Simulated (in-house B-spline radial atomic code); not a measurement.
# Re⁺: a fraction of an electron removed from 6s

How does the B97-1 energy of Re⁺ change when part of an electron is removed from 6s?

Program: in-house B-spline radial atomic code version 1. Level of theory: scalar-relativistic (spin-free one-electron X2C) B97-1, spin-polarised, spherical fractional occupations, Fermi nucleus, basis-set limit. These are calculated values, not measurements, unless marked.

### 1 The atom as given

```
element       : rhenium (Z = 75)
charge        : +1
electrons     : 74
configuration : [Xe] 4f14 5d5 6s1
Hamiltonian   : scalar-relativistic (X2C)
nucleus       : Fermi, rms radius 5.370 fm
```

The outer shells:

[Xe] 4f14 5d5 6s1
```
[Xe] core
4f [↑↓][↑↓][↑↓][↑↓][↑↓][↑↓][↑↓]
5d [↑ ][↑ ][↑ ][↑ ][↑ ]
6s [↑ ]
```

Where spins are not typed, each open shell is filled with up spins first.

### 2 The start, at fraction 0

Input settings:

```ini
Z = 75
electrons = 74.0
configuration = [Xe] 4f14 5d5 6s1
hamiltonian = x2c
method = b97_1
spin_polarised = True
nucleus = fermi
rms_radius = 5.3698
mass_number = 187
atomic_mass = 186.955752217
speed_of_light = 137.035999084
```

The program writes no log. Results of the run, from its result record (rounded, main fields):

```text
status: converged
scf [iteration, energy, orbital gradient]:
  - [1, -16692.2123552, 0.549]
  - [2, -16692.1656714, 0.212]
  - [3, -16693.1846969, 0.0835]
  - [4, -16693.2956032, 0.0196]
  - [5, -16693.2842577, 0.031]
  - [6, -16693.3044813, 0.000934]
  - [7, -16693.3044976, 0.000226]
  - [8, -16693.3044987, 1.11e-05]
  - [9, -16693.3044987, 4.36e-06]
  - [10, -16693.3044987, 3.05e-07]
energy [hartree]: {"total": -16693.3044987, "kinetic": 18885.0964335, "nuclear": -41763.5148496, "coulomb": 6521.57065768, "exact_exchange": -69.5684095882, "xc": -266.8883307}
orbitals [hartree, bohr; first row names the columns]:
  - ["name", "occ", "eps", "<r>", "<r^2>", "<1/r>", "r_max"]
  - ["1s up", 1.0, -2629.401, 0.017226, 0.00041655, 97.61, 0.010286]
  - ["1s down", 1.0, -2629.4004, 0.017226, 0.00041655, 97.61, 0.010286]
  - ["2s up", 1.0, -457.21931, 0.075403, 0.0067896, 22.822, 0.064349]
  - ["2s down", 1.0, -457.2079, 0.075402, 0.0067895, 22.822, 0.064349]
  - ["2p up", 3.0, -400.45329, 0.067775, 0.0056299, 19.014, 0.052429]
  - ["2p down", 3.0, -400.44355, 0.067774, 0.0056297, 19.014, 0.052428]
  - ["3s up", 1.0, -106.56758, 0.19688, 0.044465, 8.208, 0.18213]
  - ["3s down", 1.0, -106.56308, 0.19688, 0.044463, 8.208, 0.18213]
  - ["3p up", 3.0, -89.679766, 0.19709, 0.04515, 7.1968, 0.18008]
  - ["3p down", 3.0, -89.675172, 0.19709, 0.045147, 7.1969, 0.18008]
  - ["3d up", 5.0, -69.853652, 0.17923, 0.037652, 6.6963, 0.14677]
  - ["3d down", 5.0, -69.844977, 0.17923, 0.037654, 6.696, 0.14677]
  - ["4s up", 1.0, -22.692972, 0.44068, 0.21946, 3.4049, 0.41316]
  - ["4s down", 1.0, -22.681774, 0.44075, 0.21952, 3.4039, 0.4132]
  - ["4p up", 3.0, -17.102119, 0.46777, 0.24909, 3.0038, 0.43278]
  - ["4p down", 3.0, -17.091937, 0.46778, 0.24908, 3.0032, 0.43284]
  - ["4d up", 5.0, -9.9043214, 0.50037, 0.29016, 2.6518, 0.44392]
  - ["4d down", 5.0, -9.8907771, 0.50028, 0.28995, 2.6515, 0.44406]
  - ["5s up", 1.0, -3.5671395, 1.045, 1.2273, 1.3043, 0.94315]
  - ["5s down", 1.0, -3.4633461, 1.0354, 1.2049, 1.3196, 0.93799]
  - ["5p up", 3.0, -2.1547902, 1.2164, 1.6778, 1.0841, 1.0655]
  - ["5p down", 3.0, -2.0135646, 1.2024, 1.6392, 1.1003, 1.0558]
  - ["4f up", 7.0, -1.9709044, 0.58165, 0.42137, 2.1606, 0.4172]
  - ["4f down", 7.0, -1.9519547, 0.57649, 0.41165, 2.1713, 0.41695]
  - ["5d up", 5.0, -0.55846413, 1.8225, 3.922, 0.71381, 1.4225]
  - ["6s up", 1.0, -0.51131522, 2.8169, 8.9604, 0.45416, 2.4554]
sum_r [bohr^k]: {"-1": 576.3761, "1": 42.02534, "2": 52.40334}
```

It took 0.53 s on 1 thread, shared host.

### 3 0.06 electron removed from 6s

Changes to the settings of step 2:

```diff
@@ -1,4 +1,4 @@
 Z = 75
-electrons = 74.0
-configuration = [Xe] 4f14 5d5 6s1
+electrons = 73.94
+configuration = [Xe] 4f14 5d5 6s0.94
 hamiltonian = x2c
```

From the record:

```text
status: converged
iterations: 10
energy [hartree]: {"total": -16693.2734644, "kinetic": 18885.0543487, "nuclear": -41762.0601701, "coulomb": 6520.17363815, "exact_exchange": -69.5642335986, "xc": -266.877047572}
orbitals [hartree, bohr; first row names the columns]:
  - ["name", "occ", "eps", "<r>"]
  - ["1s up", 1.0, -2629.4201, 0.017226]
  - ["1s down", 1.0, -2629.4195, 0.017226]
  - ["2s up", 1.0, -457.2382, 0.075403]
  - ["2s down", 1.0, -457.22678, 0.075402]
  - ["2p up", 3.0, -400.4722, 0.067775]
  - ["2p down", 3.0, -400.46244, 0.067774]
  - ["3s up", 1.0, -106.58645, 0.19688]
  - ["3s down", 1.0, -106.58199, 0.19688]
  - ["3p up", 3.0, -89.698664, 0.19709]
  - ["3p down", 3.0, -89.694083, 0.19709]
  - ["3d up", 5.0, -69.872554, 0.17923]
  - ["3d down", 5.0, -69.86387, 0.17923]
  - ["4s up", 1.0, -22.71184, 0.44068]
  - ["4s down", 1.0, -22.700692, 0.44075]
  - ["4p up", 3.0, -17.121019, 0.46777]
  - ["4p down", 3.0, -17.110856, 0.46778]
  - ["4d up", 5.0, -9.923226, 0.50037]
  - ["4d down", 5.0, -9.9096887, 0.50028]
  - ["5s up", 1.0, -3.5860389, 1.045]
  - ["5s down", 1.0, -3.4821641, 1.0355]
  - ["5p up", 3.0, -2.1738752, 1.2163]
  - ["5p down", 3.0, -2.0324366, 1.2024]
  - ["4f up", 7.0, -1.9898047, 0.58166]
  - ["4f down", 7.0, -1.9708532, 0.57648]
  - ["5d up", 5.0, -0.57667353, 1.8181]
  - ["6s up", 0.94, -0.52316642, 2.8104]
sum_r [bohr^k]: {"-1": 576.3566, "1": 41.82757, "2": 51.71015}
energy_minus_base [hartree]: 0.0310343319
```

Wall time 0.41 s (1 thread, shared host).

energy_minus_base is the energy less that of the reference run.

### 4 0.25 electron removed from 6s

Changes to the settings of step 3:

```diff
@@ -1,4 +1,4 @@
 Z = 75
-electrons = 73.94
-configuration = [Xe] 4f14 5d5 6s0.94
+electrons = 73.75
+configuration = [Xe] 4f14 5d5 6s0.75
 hamiltonian = x2c
```

From the record:

```text
status: converged
iterations: 10
energy [hartree]: {"total": -16693.170485, "kinetic": 18884.9149155, "nuclear": -41757.3980905, "coulomb": 6515.7065429, "exact_exchange": -69.5524492006, "xc": -266.841403763}
orbitals [hartree, bohr; first row names the columns]:
  - ["name", "occ", "eps", "<r>"]
  - ["1s up", 1.0, -2629.4812, 0.017226]
  - ["1s down", 1.0, -2629.4808, 0.017226]
  - ["2s up", 1.0, -457.2987, 0.075403]
  - ["2s down", 1.0, -457.2873, 0.075402]
  - ["2p up", 3.0, -400.53277, 0.067775]
  - ["2p down", 3.0, -400.52298, 0.067774]
  - ["3s up", 1.0, -106.64691, 0.19688]
  - ["3s down", 1.0, -106.64257, 0.19688]
  - ["3p up", 3.0, -89.7592, 0.19709]
  - ["3p down", 3.0, -89.754661, 0.19709]
  - ["3d up", 5.0, -69.933104, 0.17923]
  - ["3d down", 5.0, -69.924391, 0.17923]
  - ["4s up", 1.0, -22.77227, 0.44069]
  - ["4s down", 1.0, -22.761289, 0.44075]
  - ["4p up", 3.0, -17.181555, 0.46776]
  - ["4p down", 3.0, -17.171453, 0.46778]
  - ["4d up", 5.0, -9.9837761, 0.50036]
  - ["4d down", 5.0, -9.9702638, 0.50027]
  - ["5s up", 1.0, -3.6465387, 1.0452]
  - ["5s down", 1.0, -3.5424232, 1.0355]
  - ["5p up", 3.0, -2.2349462, 1.2159]
  - ["5p down", 3.0, -2.0928536, 1.2026]
  - ["4f up", 7.0, -2.0503372, 0.58167]
  - ["4f down", 7.0, -2.0313839, 0.57647]
  - ["5d up", 5.0, -0.63485354, 1.8041]
  - ["6s up", 0.75, -0.56086988, 2.7903]
sum_r [bohr^k]: {"-1": 576.2942, "1": 41.2081, "2": 49.56415}
energy_minus_base [hartree]: 0.134013702
```

Run time: 0.41 s. Hardware: 1 thread, shared host.

### 5 0.37 electron removed from 6s

Changes to the settings of step 4:

```diff
@@ -1,4 +1,4 @@
 Z = 75
-electrons = 73.75
-configuration = [Xe] 4f14 5d5 6s0.75
+electrons = 73.63
+configuration = [Xe] 4f14 5d5 6s0.63
 hamiltonian = x2c
```

From the record:

```text
status: converged
iterations: 10
energy [hartree]: {"total": -16693.1017451, "kinetic": 18884.8224556, "nuclear": -41754.4121819, "coulomb": 6512.85315428, "exact_exchange": -69.5461607123, "xc": -266.81901236}
orbitals [hartree, bohr; first row names the columns]:
  - ["name", "occ", "eps", "<r>"]
  - ["1s up", 1.0, -2629.5203, 0.017226]
  - ["1s down", 1.0, -2629.5201, 0.017226]
  - ["2s up", 1.0, -457.33743, 0.075403]
  - ["2s down", 1.0, -457.32603, 0.075402]
  - ["2p up", 3.0, -400.57154, 0.067775]
  - ["2p down", 3.0, -400.56173, 0.067774]
  - ["3s up", 1.0, -106.68561, 0.19688]
  - ["3s down", 1.0, -106.68135, 0.19688]
  - ["3p up", 3.0, -89.797947, 0.19709]
  - ["3p down", 3.0, -89.793438, 0.19709]
  - ["3d up", 5.0, -69.971861, 0.17923]
  - ["3d down", 5.0, -69.96313, 0.17923]
  - ["4s up", 1.0, -22.810948, 0.44069]
  - ["4s down", 1.0, -22.800077, 0.44075]
  - ["4p up", 3.0, -17.220303, 0.46776]
  - ["4p down", 3.0, -17.210242, 0.46778]
  - ["4d up", 5.0, -10.022532, 0.50036]
  - ["4d down", 5.0, -10.009038, 0.50027]
  - ["5s up", 1.0, -3.6852422, 1.0453]
  - ["5s down", 1.0, -3.5809884, 1.0356]
  - ["5p up", 3.0, -2.2739977, 1.2155]
  - ["5p down", 3.0, -2.1315089, 1.2026]
  - ["4f up", 7.0, -2.0890805, 0.58168]
  - ["4f down", 7.0, -2.070129, 0.57647]
  - ["5d up", 5.0, -0.67198856, 1.7955]
  - ["6s up", 0.63, -0.58481332, 2.7781]
sum_r [bohr^k]: {"-1": 576.2543, "1": 40.82194, "2": 48.24513}
energy_minus_base [hartree]: 0.202753639
```

Wall time 0.41 s (1 thread, shared host).

### 6 0.43 electron removed from 6s

Changes to the settings of step 5:

```diff
@@ -1,4 +1,4 @@
 Z = 75
-electrons = 73.63
-configuration = [Xe] 4f14 5d5 6s0.63
+electrons = 73.57
+configuration = [Xe] 4f14 5d5 6s0.57
 hamiltonian = x2c
```

From the record:

```text
status: converged
iterations: 10
energy [hartree]: {"total": -16693.0662962, "kinetic": 18884.7749032, "nuclear": -41752.9072144, "coulomb": 6511.41723015, "exact_exchange": -69.5433568552, "xc": -266.807858297}
orbitals [hartree, bohr; first row names the columns]:
  - ["name", "occ", "eps", "<r>"]
  - ["1s up", 1.0, -2629.54, 0.017226]
  - ["1s down", 1.0, -2629.5398, 0.017226]
  - ["2s up", 1.0, -457.35694, 0.075403]
  - ["2s down", 1.0, -457.34555, 0.075402]
  - ["2p up", 3.0, -400.59108, 0.067775]
  - ["2p down", 3.0, -400.58126, 0.067774]
  - ["3s up", 1.0, -106.70511, 0.19689]
  - ["3s down", 1.0, -106.70089, 0.19688]
  - ["3p up", 3.0, -89.81747, 0.19709]
  - ["3p down", 3.0, -89.812976, 0.19709]
  - ["3d up", 5.0, -69.991389, 0.17923]
  - ["3d down", 5.0, -69.982649, 0.17923]
  - ["4s up", 1.0, -22.830435, 0.44069]
  - ["4s down", 1.0, -22.81962, 0.44075]
  - ["4p up", 3.0, -17.239825, 0.46776]
  - ["4p down", 3.0, -17.229785, 0.46778]
  - ["4d up", 5.0, -10.042059, 0.50035]
  - ["4d down", 5.0, -10.028575, 0.50027]
  - ["5s up", 1.0, -3.7047357, 1.0454]
  - ["5s down", 1.0, -3.6004169, 1.0356]
  - ["5p up", 3.0, -2.293661, 1.2154]
  - ["5p down", 3.0, -2.1509794, 1.2027]
  - ["4f up", 7.0, -2.1086, 0.58168]
  - ["4f down", 7.0, -2.0896502, 0.57646]
  - ["5d up", 5.0, -0.69066687, 1.7913]
  - ["6s up", 0.57, -0.59682338, 2.7722]
sum_r [bohr^k]: {"-1": 576.2341, "1": 40.63028, "2": 47.59567}
energy_minus_base [hartree]: 0.238202592
```

Wall time 0.4 s (1 thread, shared host).

### 7 0.5 electron removed from 6s

Changes to the settings of step 6:

```diff
@@ -1,4 +1,4 @@
 Z = 75
-electrons = 73.57
-configuration = [Xe] 4f14 5d5 6s0.57
+electrons = 73.5
+configuration = [Xe] 4f14 5d5 6s0.5
 hamiltonian = x2c
```

From the record:

```text
status: converged
iterations: 10
energy [hartree]: {"total": -16693.0240272, "kinetic": 18884.7183107, "nuclear": -41751.1413682, "coulomb": 6509.73429042, "exact_exchange": -69.5403755522, "xc": -266.794884608}
orbitals [hartree, bohr; first row names the columns]:
  - ["name", "occ", "eps", "<r>"]
  - ["1s up", 1.0, -2629.5631, 0.017226]
  - ["1s down", 1.0, -2629.563, 0.017226]
  - ["2s up", 1.0, -457.37983, 0.075403]
  - ["2s down", 1.0, -457.36845, 0.075402]
  - ["2p up", 3.0, -400.614, 0.067775]
  - ["2p down", 3.0, -400.60417, 0.067774]
  - ["3s up", 1.0, -106.72798, 0.19689]
  - ["3s down", 1.0, -106.72381, 0.19688]
  - ["3p up", 3.0, -89.840371, 0.19709]
  - ["3p down", 3.0, -89.835895, 0.19709]
  - ["3d up", 5.0, -70.014296, 0.17923]
  - ["3d down", 5.0, -70.005546, 0.17923]
  - ["4s up", 1.0, -22.853293, 0.44069]
  - ["4s down", 1.0, -22.842546, 0.44075]
  - ["4p up", 3.0, -17.262725, 0.46776]
  - ["4p down", 3.0, -17.252711, 0.46778]
  - ["4d up", 5.0, -10.064965, 0.50035]
  - ["4d down", 5.0, -10.051492, 0.50027]
  - ["5s up", 1.0, -3.7275965, 1.0455]
  - ["5s down", 1.0, -3.6232057, 1.0356]
  - ["5p up", 3.0, -2.3167161, 1.2152]
  - ["5p down", 3.0, -2.1738146, 1.2027]
  - ["4f up", 7.0, -2.1314964, 0.58169]
  - ["4f down", 7.0, -2.1125494, 0.57646]
  - ["5d up", 5.0, -0.71255022, 1.7864]
  - ["6s up", 0.5, -0.61086855, 2.7654]
sum_r [bohr^k]: {"-1": 576.2105, "1": 40.40785, "2": 46.84615}
energy_minus_base [hartree]: 0.280471576
```

Wall time 0.41 s (1 thread, shared host).

[end of part 1 of 2]
